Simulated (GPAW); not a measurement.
The system is Mg3TiO4.

```
Ti Mg O
1.0
     4.31366    0.00000    0.00000
     0.00000    4.31366    0.00000
     0.00000    0.00000    4.31366
Ti Mg O
1 3 4
Direct
  0.00000 0.00000 0.00000
  0.50000 0.50000 0.00000
  0.50000 0.00000 0.50000
  0.00000 0.50000 0.50000
  0.00000 0.50000 0.00000
  0.00000 0.00000 0.50000
  0.50000 0.50000 0.50000
  0.50000 0.00000 0.00000
```

The cell comes from a database or a generator and needn't be the stable form of this composition.

* Program: GPAW 26.7.0
* Task: relaxation of cell and atoms
* Functional: PBEsol
* Potentials or basis: PAW data sets generated in the run's folder for this functional
* Cutoff: 800 eV
* Basis: pw
* k mesh: 5 × 5 × 5
* Occupations: fermi-dirac, width 0.05 eV
* Spin: no spin polarisation

At the start: pressure -7.5 GPa; volume 10.03 Å³/atom.

Q: Where does the relaxation end?

A: Over 4 steps the energy falls by 12.4 meV/atom and the volume is 9.53 Å³/atom (-5.0 %); space group Pm-3m (No. 221, to 0.05 Å).

The path:
```
step  energy change (eV)  largest force (eV/Å)  pressure (GPa)  volume (Å³)
   1              0.0000                0.0000           -7.47        80.27
   2             -0.0090                0.0000           -7.17        80.07
   3             -0.0973                0.0000            0.92        75.80
   4             -0.0989                0.0000           -0.11        76.25
```

Final structure:
```
Ti Mg O
1.0
     4.24044    0.00000    0.00000
     0.00000    4.24044    0.00000
     0.00000    0.00000    4.24044
Ti Mg O
1 3 4
Direct
  0.00000 0.00000 0.00000
  0.50000 0.50000 0.00000
  0.50000 0.00000 0.50000
  0.00000 0.50000 0.50000
  0.00000 0.50000 0.00000
  0.00000 0.00000 0.50000
  0.50000 0.50000 0.50000
  0.50000 0.00000 0.00000
```

Caveat: the real-space grid changes only in steps as the cell moves.

Cost: the PBEsol cell relaxation behind this (8 atoms in its input) took 2.8 min (wall time) on one thread of Arm Neoverse V2. The host was shared, so the time is rough.
